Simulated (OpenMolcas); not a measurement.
# Ir²⁺ among point charges: CASSCF and CASPT2 levels and susceptibility

Aim: the splitting of the states of Ir²⁺ in the field of 6 point charges, its lowest levels with spin-orbit coupling and its magnetic susceptibility.

Method: state-averaged CASSCF and CASPT2, spin-orbit coupling by RASSI with atomic mean-field integrals. Code: OpenMolcas 26.06.

### Step 1. The system

| Item | Value |
| --- | --- |
| Species | Ir²⁺ (iridium, Z = 77, 75 electrons) |
| Basis | ANO-RCC-VDZP [7s6p4d2f], 59 functions |
| Scalar Hamiltonian | DKH2, point nucleus |
| Inactive shells | 1s 2s 2p 3s 3p 3d 4s 4p 4d 4f 5s 5p |
| Active space | 7 electrons in 5 orbitals (5d) |
| Some configurations of this space | 5d7 |
| Orbitals | optimised for each spin and parity, averaged over all roots |

The outer shells:

5d7
```
5d [↑↓][↑↓][↑ ][↑ ][↑ ]
```

The ion sits among 6 point charges of -1.7 e arranged as a tetragonal octahedron (D4h), 2.04 Å from the ion, with the axial distance 2.060 Å.

Each step is its own input file, run in one work folder so that later steps find the files of earlier ones. Labels, J, g values, rates, χT and fits are worked out afterwards by a script from the matrices that RASSI stores. The input lists half of the charges; inversion (Group=XYZ) makes the rest.

### Step 2. GATEWAY and SEWARD: basis and integrals

File a.inp:

```
&GATEWAY
Coord
1

Ir 0.0 0.0 0.0
Basis=ANO-RCC-VDZP
Group=XYZ
NoMove
AngMom=0.0 0.0 0.0
AMFI
XField
3 Angstrom 0
2.040000 0.000000 0.000000 -1.700000
0.000000 2.040000 0.000000 -1.700000
0.000000 0.000000 2.060400 -1.700000
&SEWARD
```

Command:

```sh
OMP_NUM_THREADS=1 MOLCAS_MEM=1689 MOLCAS_PROJECT=a pymolcas a.inp > a.log
```

The program printed:

```text
Basis set label: IR.ANO-RCC...7S6P4D2F.

      Electronic valence basis set:
      ------------------
      Associated Effective Charge  77.000000 au
      Associated Actual Charge     77.000000 au
      Nuclear Model: Point charge

      Shell  nPrim  nBasis  Cartesian Spherical Contaminant
         s      24       7        X
         p      21       6        X
         d      15       4                 X
         f      11       2                 X
                  Relativistic Douglas-Kroll-Hess integrals:
                    - DKH order of Hamiltonian: 2
                    - DKH order of Properties : 0
                  Atomic mean-field integrals
```

### Step 3. CASSCF: quartets of even parity, 10 roots

File a.inp:

```
&RASSCF
FileOrb=start.orb
Symmetry=1
Spin=4
nActEl=7 0 0
Inactive=15 19
Ras2=5 0
CIRoot=10 10 1
SDav=10
CIMx=300
Iter=120 100
PrWF=0.3
OrbListing=Nothing
MaxOrb=0
>>> COPY $Project.JobIph JOB001
```

start.orb holds the contracted functions of the basis, ordered by shell, or the orbitals of the step before.

The program printed:

```text
Wave function specifications:
      -----------------------------

      Number of closed shell electrons          68
      Number of electrons in active shells       7
      Max number of holes in RAS1 space          0
      Max nr of electrons in RAS3 space          0
      Number of inactive orbitals               34
      Number of active orbitals                  5
      Number of secondary orbitals              20
      Spin quantum number                      1.5
      State symmetry                             1
Orbital specifications:
      -----------------------

      Symmetry species                           1   2
                                                ag  au
      Frozen orbitals                            0   0
      Inactive orbitals                         15  19
      Active orbitals                            5   0
      RAS1 orbitals                              0   0
      RAS2 orbitals                              5   0
      RAS3 orbitals                              0   0
      Secondary orbitals                         7  13
      Deleted orbitals                           0   0
      Number of basis functions                 27  32
      Number of CSFs                            10
      Number of root(s) required                10
      Iter CI   SX   CI       RASSCF       Energy    max ROT     max BLB   max BLB  Level Ln srch  Step   QN
          iter iter root      energy       change     param      element    value   shift minimum  type update
 Nr of preliminary CI iterations:   1
      Total energies have been shifted. Add               -17000.00 au
        1   1    7    0  -815.02678925    0.00E+00   8.95E-02   20  27 1  2.02E-01*  0.34   0.00    SX    NO
        2   1    7    0  -815.06885412   -4.21E-02*  1.90E-02   19  25 2  6.18E-02*  0.40   0.00    SX    NO
        3   1    7    0  -815.07399631   -5.14E-03*  1.19E-02   20  27 1  2.64E-02*  0.38   0.00    SX    NO
        4   1    7    0  -815.07487894   -8.83E-04*  3.97E-03   19  25 2  9.00E-03*  0.39   0.00    SX    NO
        5   1    6    0  -815.07504085   -1.62E-04*  1.84E-03   20  27 1  4.55E-03*  0.38   0.85    QN   YES
        6   1    6    0  -815.07507606   -3.52E-05*  7.47E-04   20  27 1  1.25E-03*  0.39   1.41    LS   YES
        7   1    6    0  -815.07507926   -3.21E-06*  1.34E-03   18  21 1 -9.79E-04*  0.39   1.00    QN   YES
        8   1    5    0  -815.07508225   -2.99E-06* -3.71E-03   18  21 1 -8.19E-04*  0.39   2.30    QN   YES
        9   1    6    0  -815.07508688   -4.63E-06* -6.78E-03   16  23 1  5.32E-04*  0.39   1.97    QN   YES
       10   1    6    0  -815.07509397   -7.09E-06* -2.57E-02   18  22 1 -1.21E-03*  0.39   2.50    QN   YES
        ...
       20   1    5    0  -815.08470157   -2.57E-05* -2.54E-03   19  25 2  3.26E-04*  0.27   0.95    QN   YES
       21   1    4    0  -815.08470226   -6.86E-07*  1.46E-04   18  24 2  7.84E-05   0.27   0.99    QN   YES
       22   1    4    0  -815.08470228   -1.83E-08* -1.99E-05   17  20 2 -1.98E-05   0.27   1.15    QN   YES
       23   1    3    0  -815.08470228   -5.97E-10   1.40E-06   16  23 1  2.10E-06   0.27   1.06    QN   YES
      Convergence after 23 iterations
       24   1    3    0  -815.08470228    1.82E-11   1.40E-06   16  23 1  5.91E-07   0.27   1.06    QN   YES
      Natural orbitals and occupation numbers for root  1
      sym 1:   1.035999   1.964001   1.035999   1.964001   1.000000
      Natural orbitals and occupation numbers for root  2
      sym 1:   1.905653   1.905653   1.094347   1.000000   1.094347
      Natural orbitals and occupation numbers for root  3
      sym 1:   1.905653   1.000000   1.094347   1.905653   1.094347
::    RASSCF root number  1 Total energy: -17815.13889156
::    RASSCF root number  2 Total energy: -17815.12845317
::    RASSCF root number  3 Total energy: -17815.12845317
::    RASSCF root number  4 Total energy: -17815.09282497
::    RASSCF root number  5 Total energy: -17815.09282497
::    RASSCF root number  6 Total energy: -17815.09259353
::    RASSCF root number  7 Total energy: -17815.05483888
::    RASSCF root number  8 Total energy: -17815.05483888
::    RASSCF root number  9 Total energy: -17815.04515616
::    RASSCF root number 10 Total energy: -17815.01814748
```

### Step 4. Reference wave functions, doublets of even parity, 40 roots

File a.inp:

```
&RASSCF
FileOrb=start.orb
Symmetry=1
Spin=2
nActEl=7 0 0
Inactive=15 19
Ras2=5 0
CIRoot=40 40 1
SDav=40
CIMx=300
Iter=120 100
PrWF=0.3
OrbListing=Nothing
MaxOrb=0
>>> COPY $Project.JobIph JOB002
```

Command:

```sh
OMP_NUM_THREADS=1 MOLCAS_MEM=1689 MOLCAS_PROJECT=a pymolcas a.inp > a.log
```

The program printed:

```text
Wave function specifications:
      -----------------------------

      Number of closed shell electrons          68
      Number of electrons in active shells       7
      Max number of holes in RAS1 space          0
      Max nr of electrons in RAS3 space          0
      Number of inactive orbitals               34
      Number of active orbitals                  5
      Number of secondary orbitals              20
      Spin quantum number                      0.5
      State symmetry                             1
Orbital specifications:
      -----------------------

      Symmetry species                           1   2
                                                ag  au
      Frozen orbitals                            0   0
      Inactive orbitals                         15  19
      Active orbitals                            5   0
      RAS1 orbitals                              0   0
      RAS2 orbitals                              5   0
      RAS3 orbitals                              0   0
      Secondary orbitals                         7  13
      Deleted orbitals                           0   0
      Number of basis functions                 27  32
      Number of CSFs                            40
      Number of root(s) required                40
      Iter CI   SX   CI       RASSCF       Energy    max ROT     max BLB   max BLB  Level Ln srch  Step   QN
          iter iter root      energy       change     param      element    value   shift minimum  type update
 Nr of preliminary CI iterations:   1
      Total energies have been shifted. Add               -17000.00 au
        1   1    6    0  -815.00591358    0.00E+00  -5.41E-03   16  23 1 -1.02E-02*  0.29   0.00    SX    NO
        2   1    6    0  -815.00612335   -2.10E-04*  3.06E-03   18  23 2 -4.72E-03*  0.29   0.00    SX    NO
        3   1    6    0  -815.00615272   -2.94E-05* -1.01E-03   16  23 1 -1.87E-03*  0.29   0.00    SX    NO
        4   1    6    0  -815.00616407   -1.13E-05*  1.82E-03   18  22 1  1.14E-03*  0.29   0.00    SX    NO
        5   1    6    0  -815.00617041   -6.34E-06*  2.91E-03   16  23 1 -6.98E-04*  0.29   1.34    QN   YES
        6   1    6    0  -815.00617802   -7.61E-06*  4.31E-03   17  25 2  8.69E-04*  0.29   2.50    LS   YES
        7   1    5    0  -815.00618305   -5.03E-06* -1.09E-03   17  25 2  1.16E-03*  0.29   1.18    QN   YES
        8   1    5    0  -815.00618511   -2.06E-06*  3.61E-04   19  24 2  2.83E-04*  0.29   1.32    QN   YES
        9   1    5    0  -815.00618538   -2.72E-07*  2.87E-04   18  21 1  1.40E-04*  0.29   1.34    QN   YES
       10   1    5    0  -815.00618547   -9.00E-08*  2.31E-04   17  25 2 -9.09E-05   0.29   1.80    LS   YES
       11   1    5    0  -815.00618549   -2.22E-08*  6.31E-05   17  25 2 -1.31E-04*  0.29   1.00    QN   YES
       12   1    4    0  -815.00618552   -2.71E-08*  4.54E-05   18  25 1  5.15E-05   0.29   1.69    QN   YES
       13   1    3    0  -815.00618553   -6.10E-09   2.23E-06   18  25 1  3.46E-06   0.29   1.02    QN   YES
      Convergence after 13 iterations
       14   1    3    0  -815.00618553   -2.18E-11   2.23E-06   17  25 2  1.31E-06   0.29   1.02    QN   YES
      Natural orbitals and occupation numbers for root  1
      sym 1:   1.982891   0.068979   1.973279   1.001573   1.973279
      Natural orbitals and occupation numbers for root  2
      sym 1:   1.951146   1.990541   0.064429   1.003343   1.990541
      Natural orbitals and occupation numbers for root  3
      sym 1:   1.949136   1.955820   1.479144   0.572373   1.043527
::    RASSCF root number  1 Total energy: -17815.12381128
::    RASSCF root number  2 Total energy: -17815.09768950
::    RASSCF root number  3 Total energy: -17815.08443575
::    RASSCF root number  4 Total energy: -17815.08443574
::    RASSCF root number  5 Total energy: -17815.08428546
::    RASSCF root number  6 Total energy: -17815.07969591
::    RASSCF root number  7 Total energy: -17815.07100840
::    RASSCF root number  8 Total energy: -17815.07100839
::    RASSCF root number  9 Total energy: -17815.05807228
::    RASSCF root number 10 Total energy: -17815.05376844
::    RASSCF root number 11 Total energy: -17815.05376844
::    RASSCF root number 12 Total energy: -17815.03371068
::    RASSCF root number 13 Total energy: -17815.03371065
::    RASSCF root number 14 Total energy: -17815.03289036
::    RASSCF root number 15 Total energy: -17815.02758209
::    RASSCF root number 16 Total energy: -17815.02575585
::    RASSCF root number 17 Total energy: -17815.02575584
::    RASSCF root number 18 Total energy: -17815.01704819
::    RASSCF root number 19 Total energy: -17815.01664869
::    RASSCF root number 20 Total energy: -17815.01545434
::    RASSCF root number 21 Total energy: -17815.00765312
::    RASSCF root number 22 Total energy: -17815.00765309
::    RASSCF root number 23 Total energy: -17815.00439675
::    RASSCF root number 24 Total energy: -17815.00192463
::    RASSCF root number 25 Total energy: -17815.00192462
::    RASSCF root number 26 Total energy: -17814.98725832
::    RASSCF root number 27 Total energy: -17814.98570109
::    RASSCF root number 28 Total energy: -17814.97949760
::    RASSCF root number 29 Total energy: -17814.97949757
::    RASSCF root number 30 Total energy: -17814.97468413
```

(Part 1 of 2 ends here.)

Timing: of two timed runs behind this, the shorter took 4.8 s of wall time and the longer 13 s, on one thread of Arm Neoverse V1. The hosts were shared, so the times are rough.
